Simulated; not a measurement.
# TaHO (singlet): PBE, r2SCAN, PBE0, B3LYP, wB97M-V over vertical spin and charge gaps and displaced geometries, def2-SVP

How well do these functionals follow the top wave-function level for TaHO (singlet) over vertical spin and charge gaps and displaced geometries?

Computed with an electronic-structure code, Gaussian basis. Level: def2-SVP, all electrons in the functionals.

The runs, in order: PBE, r2SCAN, PBE0, B3LYP, wB97M-V, at charge 0, singlet; charge 0, triplet; charge 1, doublet; displaced geometry v1; displaced geometry v2.

23 further runs of the same task are left out: 3 for a known fault of the program, 7 that didn't finish, 13 set aside as unsound or not needed. Runs told in other sessions of the task aren't counted.

### 1 The geometry

The geometry is a PBE0/def2-TZVP stationary point (not a proven minimum). No spin-orbit coupling is included. Elements past krypton take def2 core potentials.

3 atoms, charge 0, spin multiplicity 1.

Atoms are counted from 1 here; the program's logs count them from 0.

Bond lengths: Ta1–O2 1.802 Å, O2–H3 0.954 Å. Angles: Ta1–O2–H3 180.0°.

No dispersion term is added; wB97M-V holds VV10 nonlocal correlation. B3LYP takes the VWN-RPA correlation.

The geometry shown and the zero of energy belong to the point charge 0, singlet. The yardstick, UCCSD(T), and other wave-function levels (R restricted, U unrestricted, valence and pair active spaces) come from earlier runs.

### 2 PBE, charge 0, singlet

The input, in.yaml:

```yaml
crystal:
  periodic: [false, false, false]
  atoms:
    - {symbol: Ta, position_ang: [0.000000, 0.000000, 1.519200]}
    - {symbol: O, position_ang: [0.000000, 0.000000, -0.282800]}
    - {symbol: H, position_ang: [0.000000, 0.000000, -1.236400]}
basis:
  gaussian: {orbitals: def2-SVP}
magnetization: {spin_polarized: true, initial_magnetization: 0}
hamiltonian: {xc: {name: PBE}}
output: {orbitals: {seedname: orbitals}}
```

On the command line:

```bash
$ dft run in.yaml --threads 1 --pin off --events-out ev --progress --plain --max-ram 2393MiB
```

Log:

```text
Functional definition: PBE
  name "PBE"
  cite "Perdew, Burke & Ernzerhof, Phys. Rev. Lett. 77, 3865 (1996) doi:10.1103/PhysRevLett.77.3865"
  parent pbe
  parameter kappa = 0.804
  parameter beta = 0.06672455060314922
  exchange = pbe_x(kappa = kappa, mu = beta*pi^2/3)
  correlation = pbe_c(beta = beta)
505 factors; their error is unknown
mean field evaluation 1: about -3602.5302 eV, gradient 3.9e1 eV
mean field evaluation 2: about -3518.4029 eV, gradient 1.4e2 eV
mean field evaluation 4: about -3605.9564 eV, gradient 2.0e1 eV
mean field evaluation 8: about -3608.3083 eV, gradient 5.7e-2 eV
mean field evaluation 16: about -3608.2596 eV, gradient 1.9e-4 eV
mean field evaluation 32: about -3608.8283 eV, gradient 7.6e-6 eV
mean field evaluation 64: about -3608.1671 eV, gradient 7.7e-3 eV
mean field evaluation 96: about -3607.6622 eV, gradient 6.1e-2 eV
mean field evaluation 128: about -3608.4608 eV, gradient 1.0e-1 eV
mean field evaluation 160: about -3608.8266 eV, gradient 1.5e-1 eV
mean field -3608.82831940 eV, -132.6219945863 hartree, gradient 3.3e-6 eV, S^2 1.000401; 12 other end points of the search recorded, 0 dependent functions left out
reference -3608.82835101 eV, -132.6219957481 hartree; 11, 11 occupied and 40, 40 virtual orbitals, 505 factors
Total energy: -3608.82835101 eV, -132.6219957481 hartree
```

It took 20 s on 1 thread of Arm Neoverse V1, shared host.

From the report: ⟨S²⟩ of the determinant 1.000 (pure singlet: 0.00). The determinant of PBE (⟨S²⟩ 1.00) is far from a pure spin state, so its energy mixes those of several spin states; that is harmless only where they are near-degenerate.

### 3 PBE, charge 0, triplet

in.yaml: that of step 2 with these lines changed.

```diff
@@ -8,3 +8,3 @@
   gaussian: {orbitals: def2-SVP}
-magnetization: {spin_polarized: true, initial_magnetization: 0}
+magnetization: {spin_polarized: true, initial_magnetization: 2}
 hamiltonian: {xc: {name: PBE}}
```

The command is unchanged.

Log (excerpt; [...] marks lines left out):

```text
Functional definition: PBE
  name "PBE"
  cite "Perdew, Burke & Ernzerhof, Phys. Rev. Lett. 77, 3865 (1996) doi:10.1103/PhysRevLett.77.3865"
  parent pbe
[...]
505 factors; their error is unknown
[...]
mean field -3609.10184799 eV, -132.6320465764 hartree, gradient 3.9e-6 eV, S^2 2.115269; 15 other end points of the search recorded, 0 dependent functions left out
reference -3609.10188009 eV, -132.6320477562 hartree; 12, 10 occupied and 39, 41 virtual orbitals, 505 factors
Total energy: -3609.10188009 eV, -132.6320477562 hartree
```

Run time: 19 s. Hardware: 1 thread of Arm Neoverse V1, shared host.

From the report: ⟨S²⟩ of the determinant 2.115 (pure triplet: 2.00).

From charge 0, singlet: -0.274 eV.

### 4 PBE, charge 1, doublet

in.yaml: that of step 3 with these lines changed.

```diff
@@ -8,3 +8,4 @@
   gaussian: {orbitals: def2-SVP}
-magnetization: {spin_polarized: true, initial_magnetization: 2}
+total_charge: 1
+magnetization: {spin_polarized: true, initial_magnetization: 1}
 hamiltonian: {xc: {name: PBE}}
```

Launched as before.

Log (excerpt; [...] marks lines left out):

```text
Functional definition: PBE
  name "PBE"
  cite "Perdew, Burke & Ernzerhof, Phys. Rev. Lett. 77, 3865 (1996) doi:10.1103/PhysRevLett.77.3865"
  parent pbe
[...]
505 factors; their error is unknown
[...]
mean field -3602.30626211 eV, -132.3823134017 hartree, gradient 6.8e-6 eV, S^2 1.500720; 21 other end points of the search recorded, 0 dependent functions left out
reference -3602.30629817 eV, -132.3823147269 hartree; 11, 10 occupied and 40, 41 virtual orbitals, 505 factors
Total energy: -3602.30629817 eV, -132.3823147269 hartree
```

Wall time 21 s (1 thread of Arm Neoverse V1, shared host).

From the report: ⟨S²⟩ of the determinant 1.501 (pure doublet: 0.75). The determinant of PBE (⟨S²⟩ 1.50) is far from a pure spin state, so its energy mixes those of several spin states; that is harmless only where they are near-degenerate.

From charge 0, singlet: +6.522 eV.

### 5 PBE, displaced geometry v1

The input, in.yaml:

```yaml
crystal:
  periodic: [false, false, false]
  atoms:
    - {symbol: Ta, position_ang: [-0.015433, -0.009008, 1.540840]}
    - {symbol: O, position_ang: [-0.016266, -0.025151, -0.272313]}
    - {symbol: H, position_ang: [0.031698, 0.034159, -1.268527]}
basis:
  gaussian: {orbitals: def2-SVP}
magnetization: {spin_polarized: true, initial_magnetization: 0}
hamiltonian: {xc: {name: PBE}}
output: {orbitals: {seedname: orbitals}}
```

Same command.

Log (excerpt; [...] marks lines left out):

```text
Functional definition: PBE
  name "PBE"
  cite "Perdew, Burke & Ernzerhof, Phys. Rev. Lett. 77, 3865 (1996) doi:10.1103/PhysRevLett.77.3865"
  parent pbe
[...]
505 factors; their error is unknown
[...]
mean field -3608.81269227 eV, -132.6214202998 hartree, gradient 3.6e-6 eV, S^2 1.000402; 23 other end points of the search recorded, 0 dependent functions left out
reference -3608.81272371 eV, -132.6214214553 hartree; 11, 11 occupied and 40, 40 virtual orbitals, 505 factors
Total energy: -3608.81272371 eV, -132.6214214553 hartree
```

Wall time 34 s (1 thread of Arm Neoverse V1, shared host).

From the report: ⟨S²⟩ of the determinant 1.000 (pure singlet: 0.00). The determinant of PBE (⟨S²⟩ 1.00) is far from a pure spin state, so its energy mixes those of several spin states; that is harmless only where they are near-degenerate.

From charge 0, singlet: +0.016 eV.

### 6 PBE, displaced geometry v2

The input, in.yaml:

```yaml
crystal:
  periodic: [false, false, false]
  atoms:
    - {symbol: Ta, position_ang: [0.084376, 0.005225, 1.514198]}
    - {symbol: O, position_ang: [-0.080498, 0.013599, -0.276209]}
    - {symbol: H, position_ang: [-0.003878, -0.018825, -1.237989]}
basis:
  gaussian: {orbitals: def2-SVP}
magnetization: {spin_polarized: true, initial_magnetization: 0}
hamiltonian: {xc: {name: PBE}}
output: {orbitals: {seedname: orbitals}}
```

Launched as before.

Log (excerpt; [...] marks lines left out):

```text
Functional definition: PBE
  name "PBE"
  cite "Perdew, Burke & Ernzerhof, Phys. Rev. Lett. 77, 3865 (1996) doi:10.1103/PhysRevLett.77.3865"
  parent pbe
[...]
505 factors; their error is unknown
[...]
mean field -3608.83042070 eV, -132.6220718077 hartree, gradient 9.6e-6 eV, S^2 1.000402; 14 other end points of the search recorded, 0 dependent functions left out
reference -3608.83045240 eV, -132.6220729725 hartree; 11, 11 occupied and 40, 40 virtual orbitals, 505 factors
Total energy: -3608.83045240 eV, -132.6220729725 hartree
```

Wall time 28 s (1 thread of Arm Neoverse V1, shared host).

From the report: ⟨S²⟩ of the determinant 1.000 (pure singlet: 0.00). The determinant of PBE (⟨S²⟩ 1.00) is far from a pure spin state, so its energy mixes those of several spin states; that is harmless only where they are near-degenerate.

From charge 0, singlet: -0.002 eV.

### 7 r2SCAN, charge 0, singlet

The input, in.yaml:

```yaml
crystal:
  periodic: [false, false, false]
  atoms:
    - {symbol: Ta, position_ang: [0.000000, 0.000000, 1.519200]}
    - {symbol: O, position_ang: [0.000000, 0.000000, -0.282800]}
    - {symbol: H, position_ang: [0.000000, 0.000000, -1.236400]}
basis:
  gaussian: {orbitals: def2-SVP}
magnetization: {spin_polarized: true, initial_magnetization: 0}
hamiltonian: {xc: {name: r2SCAN}}
```

The command is unchanged.

Log (excerpt; [...] marks lines left out):

```text
Functional definition: r2SCAN
  name "r2SCAN"
  cite "Furness, Kaplan, Ning, Perdew & Sun, J. Phys. Chem. Lett. 11, 8208 (2020) doi:10.1021/acs.jpclett.0c02405"
  cite "Furness, Kaplan, Ning, Perdew & Sun, J. Phys. Chem. Lett. 11, 9248 (2020) doi:10.1021/acs.jpclett.0c03077"
  parent r2scan
[...]
505 factors; their error is unknown
[...]
mean field -3609.91206976 eV, -132.6618216772 hartree, gradient 6.0e-6 eV, S^2 1.001335; 22 other end points of the search recorded, 0 dependent functions left out
reference -3609.91208753 eV, -132.6618223304 hartree; 11, 11 occupied and 40, 40 virtual orbitals, 505 factors
Total energy: -3609.91208753 eV, -132.6618223304 hartree
```

Run time: 73 s. Hardware: 1 thread of Arm Neoverse V1, shared host.

From the report: ⟨S²⟩ of the determinant 1.001 (pure singlet: 0.00). The determinant of r2SCAN (⟨S²⟩ 1.00) is far from a pure spin state, so its energy mixes those of several spin states; that is harmless only where they are near-degenerate.

### 8 r2SCAN, charge 0, triplet

in.yaml: that of step 7 with these lines changed.

```diff
@@ -8,3 +8,3 @@
   gaussian: {orbitals: def2-SVP}
-magnetization: {spin_polarized: true, initial_magnetization: 0}
+magnetization: {spin_polarized: true, initial_magnetization: 2}
 hamiltonian: {xc: {name: r2SCAN}}
```

Same command.

Log (excerpt; [...] marks lines left out):

```text
Functional definition: r2SCAN
  name "r2SCAN"
  cite "Furness, Kaplan, Ning, Perdew & Sun, J. Phys. Chem. Lett. 11, 8208 (2020) doi:10.1021/acs.jpclett.0c02405"
  cite "Furness, Kaplan, Ning, Perdew & Sun, J. Phys. Chem. Lett. 11, 9248 (2020) doi:10.1021/acs.jpclett.0c03077"
  parent r2scan
[...]
505 factors; their error is unknown
[...]
mean field -3610.05091226 eV, -132.6669240452 hartree, gradient 4.7e-6 eV, S^2 2.286952; 10 other end points of the search recorded, 0 dependent functions left out
reference -3610.05093139 eV, -132.6669247482 hartree; 12, 10 occupied and 39, 41 virtual orbitals, 505 factors
Total energy: -3610.05093139 eV, -132.6669247482 hartree
```

Run time: 28 s. Hardware: 1 thread of Arm Neoverse V1, shared host.

From the report: ⟨S²⟩ of the determinant 2.287 (pure triplet: 2.00).

From charge 0, singlet: -0.139 eV.

### 9 r2SCAN, charge 1, doublet

in.yaml: that of step 8 with these lines changed.

```diff
@@ -8,3 +8,5 @@
   gaussian: {orbitals: def2-SVP}
-magnetization: {spin_polarized: true, initial_magnetization: 2}
+total_charge: 1
+magnetization: {spin_polarized: true, initial_magnetization: 1}
 hamiltonian: {xc: {name: r2SCAN}}
+output: {forces: true}
```

The command is unchanged.

Log (excerpt; [...] marks lines left out):

```text
Functional definition: r2SCAN
  name "r2SCAN"
  cite "Furness, Kaplan, Ning, Perdew & Sun, J. Phys. Chem. Lett. 11, 8208 (2020) doi:10.1021/acs.jpclett.0c02405"
  cite "Furness, Kaplan, Ning, Perdew & Sun, J. Phys. Chem. Lett. 11, 9248 (2020) doi:10.1021/acs.jpclett.0c03077"
  parent r2scan
[...]
505 factors; their error is unknown
[...]
mean field -3603.45928971 eV, -132.4246863843 hartree, gradient 9.1e-7 eV, S^2 1.620937; 6 other end points of the search recorded, 0 dependent functions left out
[...]
reference -3603.45930994 eV, -132.4246871280 hartree; 11, 10 occupied and 40, 41 virtual orbitals, 505 factors
Total energy: -3603.45930994 eV, -132.4246871280 hartree
Atom 0 at     0.000000     0.000000     1.519200 Å, force    -0.000000     0.000000    -1.004071 eV/Å
Atom 1 at     0.000000     0.000000    -0.282800 Å, force     0.000000    -0.000000     2.031150 eV/Å
Atom 2 at     0.000000     0.000000    -1.236400 Å, force    -0.000000     0.000000    -1.027080 eV/Å
Dipole moment:    -0.000000     0.000000     0.078472 e Å
```

Wall time 17 s (1 thread of Arm Neoverse V1, shared host).

From the report: ⟨S²⟩ of the determinant 1.621 (pure doublet: 0.75). The determinant of r2SCAN (⟨S²⟩ 1.62) is far from a pure spin state, so its energy mixes those of several spin states; that is harmless only where they are near-degenerate.

From charge 0, singlet: +6.453 eV.

### 10 r2SCAN, displaced geometry v1

The input, in.yaml:

```yaml
crystal:
  periodic: [false, false, false]
  atoms:
    - {symbol: Ta, position_ang: [-0.015433, -0.009008, 1.540840]}
    - {symbol: O, position_ang: [-0.016266, -0.025151, -0.272313]}
    - {symbol: H, position_ang: [0.031698, 0.034159, -1.268527]}
basis:
  gaussian: {orbitals: def2-SVP}
magnetization: {spin_polarized: true, initial_magnetization: 0}
hamiltonian: {xc: {name: r2SCAN}}
```

The command is unchanged.

Log (excerpt; [...] marks lines left out):

```text
Functional definition: r2SCAN
  name "r2SCAN"
  cite "Furness, Kaplan, Ning, Perdew & Sun, J. Phys. Chem. Lett. 11, 8208 (2020) doi:10.1021/acs.jpclett.0c02405"
  cite "Furness, Kaplan, Ning, Perdew & Sun, J. Phys. Chem. Lett. 11, 9248 (2020) doi:10.1021/acs.jpclett.0c03077"
  parent r2scan
[...]
505 factors; their error is unknown
[...]
mean field -3609.87730911 eV, -132.6605442470 hartree, gradient 8.5e-6 eV, S^2 1.001339; 21 other end points of the search recorded, 0 dependent functions left out
reference -3609.87732676 eV, -132.6605448955 hartree; 11, 11 occupied and 40, 40 virtual orbitals, 505 factors
Total energy: -3609.87732676 eV, -132.6605448955 hartree
```

Wall time 2.2 min (1 thread of Arm Neoverse V1, shared host).

From the report: ⟨S²⟩ of the determinant 1.001 (pure singlet: 0.00). The determinant of r2SCAN (⟨S²⟩ 1.00) is far from a pure spin state, so its energy mixes those of several spin states; that is harmless only where they are near-degenerate.

From charge 0, singlet: +0.035 eV.

### 11 r2SCAN, displaced geometry v2

The input, in.yaml:

```yaml
crystal:
  periodic: [false, false, false]
  atoms:
    - {symbol: Ta, position_ang: [0.084376, 0.005225, 1.514198]}
    - {symbol: O, position_ang: [-0.080498, 0.013599, -0.276209]}
    - {symbol: H, position_ang: [-0.003878, -0.018825, -1.237989]}
basis:
  gaussian: {orbitals: def2-SVP}
magnetization: {spin_polarized: true, initial_magnetization: 0}
hamiltonian: {xc: {name: r2SCAN}}
```

Same command.

Log (excerpt; [...] marks lines left out):

```text
Functional definition: r2SCAN
  name "r2SCAN"
  cite "Furness, Kaplan, Ning, Perdew & Sun, J. Phys. Chem. Lett. 11, 8208 (2020) doi:10.1021/acs.jpclett.0c02405"
  cite "Furness, Kaplan, Ning, Perdew & Sun, J. Phys. Chem. Lett. 11, 9248 (2020) doi:10.1021/acs.jpclett.0c03077"
  parent r2scan
[...]
505 factors; their error is unknown
[...]
mean field -3609.90888033 eV, -132.6617044679 hartree, gradient 5.0e-6 eV, S^2 1.001346; 19 other end points of the search recorded, 0 dependent functions left out
reference -3609.90889816 eV, -132.6617051233 hartree; 11, 11 occupied and 40, 40 virtual orbitals, 505 factors
Total energy: -3609.90889816 eV, -132.6617051233 hartree
```

It took 3 min on 1 thread of Arm Neoverse V1, shared host.

From the report: ⟨S²⟩ of the determinant 1.001 (pure singlet: 0.00). The determinant of r2SCAN (⟨S²⟩ 1.00) is far from a pure spin state, so its energy mixes those of several spin states; that is harmless only where they are near-degenerate.

From charge 0, singlet: +0.003 eV.

### 12 PBE0, charge 0, singlet

The input, in.yaml:

```yaml
crystal:
  periodic: [false, false, false]
  atoms:
    - {symbol: Ta, position_ang: [0.000000, 0.000000, 1.519200]}
    - {symbol: O, position_ang: [0.000000, 0.000000, -0.282800]}
    - {symbol: H, position_ang: [0.000000, 0.000000, -1.236400]}
basis:
  gaussian: {orbitals: def2-SVP}
magnetization: {spin_polarized: true, initial_magnetization: 0}
hamiltonian: {xc: {name: PBE0}}
output: {orbitals: {seedname: orbitals}}
```

Launched as before.

Log (excerpt; [...] marks lines left out):

```text
Functional definition: PBE0
  name "PBE0"
  cite "Adamo & Barone, J. Chem. Phys. 110, 6158 (1999) doi:10.1063/1.478522"
  cite "Perdew, Burke & Ernzerhof, Phys. Rev. Lett. 77, 3865 (1996) doi:10.1103/PhysRevLett.77.3865"
  parent pbe
[...]
531 factors; their error is unknown
[...]
mean field -3607.58682754 eV, -132.5763706019 hartree, gradient 4.5e-7 eV, S^2 1.000856; 8 other end points of the search recorded, 0 dependent functions left out
reference -3607.58685107 eV, -132.5763714667 hartree; 11, 11 occupied and 40, 40 virtual orbitals, 531 factors
Total energy: -3607.58685107 eV, -132.5763714667 hartree
```

It took 11 s on 1 thread of Arm Neoverse V1, shared host.

From the report: ⟨S²⟩ of the determinant 1.001 (pure singlet: 0.00). The determinant of PBE0 (⟨S²⟩ 1.00) is far from a pure spin state, so its energy mixes those of several spin states; that is harmless only where they are near-degenerate.

### 13 PBE0, charge 0, triplet

in.yaml: that of step 12 with these lines changed.

```diff
@@ -8,3 +8,3 @@
   gaussian: {orbitals: def2-SVP}
-magnetization: {spin_polarized: true, initial_magnetization: 0}
+magnetization: {spin_polarized: true, initial_magnetization: 2}
 hamiltonian: {xc: {name: PBE0}}
```

Same command.

Log (excerpt; [...] marks lines left out):

```text
Functional definition: PBE0
  name "PBE0"
  cite "Adamo & Barone, J. Chem. Phys. 110, 6158 (1999) doi:10.1063/1.478522"
  cite "Perdew, Burke & Ernzerhof, Phys. Rev. Lett. 77, 3865 (1996) doi:10.1103/PhysRevLett.77.3865"
  parent pbe
[...]
498 factors; integrals over basis functions are off by at most 1.0e-3 eV
[...]
mean field -3607.89926189 eV, -132.5878523524 hartree, gradient 3.6e-6 eV, S^2 2.171229; 2 other end points of the search recorded, 0 dependent functions left out
reference -3607.89928637 eV, -132.5878532521 hartree; 12, 10 occupied and 39, 41 virtual orbitals, 498 factors
Total energy: -3607.89928637 eV, -132.5878532521 hartree
```

Wall time 4.5 s (1 thread of Arm Neoverse V1, shared host).

From the report: ⟨S²⟩ of the determinant 2.171 (pure triplet: 2.00).

From charge 0, singlet: -0.312 eV.

### 14 PBE0, charge 1, doublet

in.yaml: that of step 13 with these lines changed.

```diff
@@ -8,4 +8,5 @@
   gaussian: {orbitals: def2-SVP}
-magnetization: {spin_polarized: true, initial_magnetization: 2}
+total_charge: 1
+magnetization: {spin_polarized: true, initial_magnetization: 1}
 hamiltonian: {xc: {name: PBE0}}
-output: {orbitals: {seedname: orbitals}}
+output: {forces: true, orbitals: {seedname: orbitals}}
```

The command is unchanged.

Log (excerpt; [...] marks lines left out):

```text
Functional definition: PBE0
  name "PBE0"
  cite "Adamo & Barone, J. Chem. Phys. 110, 6158 (1999) doi:10.1063/1.478522"
  cite "Perdew, Burke & Ernzerhof, Phys. Rev. Lett. 77, 3865 (1996) doi:10.1103/PhysRevLett.77.3865"
  parent pbe
[...]
498 factors; integrals over basis functions are off by at most 1.0e-3 eV
[...]
mean field -3601.07697965 eV, -132.3371381046 hartree, gradient 8.5e-7 eV, S^2 1.548675; 9 other end points of the search recorded, 0 dependent functions left out
[...]
reference -3601.07700660 eV, -132.3371390948 hartree; 11, 10 occupied and 40, 41 virtual orbitals, 498 factors
Total energy: -3601.07700660 eV, -132.3371390948 hartree
Atom 0 at     0.000000     0.000000     1.519200 Å, force    -0.000000    -0.000000    -1.425077 eV/Å
Atom 1 at     0.000000     0.000000    -0.282800 Å, force     0.000000     0.000000     2.321491 eV/Å
Atom 2 at     0.000000     0.000000    -1.236400 Å, force    -0.000000    -0.000000    -0.896414 eV/Å
Dipole moment:    -0.000000     0.000000     0.092887 e Å
```

Wall time 12 s (1 thread of Arm Neoverse V1, shared host).

From the report: ⟨S²⟩ of the determinant 1.549 (pure doublet: 0.75). The determinant of PBE0 (⟨S²⟩ 1.55) is far from a pure spin state, so its energy mixes those of several spin states; that is harmless only where they are near-degenerate.

From charge 0, singlet: +6.510 eV.

### 15 PBE0, displaced geometry v1

The input, in.yaml:

```yaml
crystal:
  periodic: [false, false, false]
  atoms:
    - {symbol: Ta, position_ang: [-0.015433, -0.009008, 1.540840]}
    - {symbol: O, position_ang: [-0.016266, -0.025151, -0.272313]}
    - {symbol: H, position_ang: [0.031698, 0.034159, -1.268527]}
basis:
  gaussian: {orbitals: def2-SVP}
magnetization: {spin_polarized: true, initial_magnetization: 0}
hamiltonian: {xc: {name: PBE0}}
output: {orbitals: {seedname: orbitals}}
```

The command is unchanged.

Log (excerpt; [...] marks lines left out):

```text
Functional definition: PBE0
  name "PBE0"
  cite "Adamo & Barone, J. Chem. Phys. 110, 6158 (1999) doi:10.1063/1.478522"
  cite "Perdew, Burke & Ernzerhof, Phys. Rev. Lett. 77, 3865 (1996) doi:10.1103/PhysRevLett.77.3865"
  parent pbe
[...]
531 factors; their error is unknown
[...]
mean field -3607.54276934 eV, -132.5747514928 hartree, gradient 9.9e-6 eV, S^2 1.000857; 9 other end points of the search recorded, 0 dependent functions left out
reference -3607.54279263 eV, -132.5747523486 hartree; 11, 11 occupied and 40, 40 virtual orbitals, 531 factors
Total energy: -3607.54279263 eV, -132.5747523486 hartree
```

Run time: 17 s. Hardware: 1 thread of Arm Neoverse V1, shared host.

From the report: ⟨S²⟩ of the determinant 1.001 (pure singlet: 0.00). The determinant of PBE0 (⟨S²⟩ 1.00) is far from a pure spin state, so its energy mixes those of several spin states; that is harmless only where they are near-degenerate.

From charge 0, singlet: +0.044 eV.

(Part 1 of 2 ends here.)
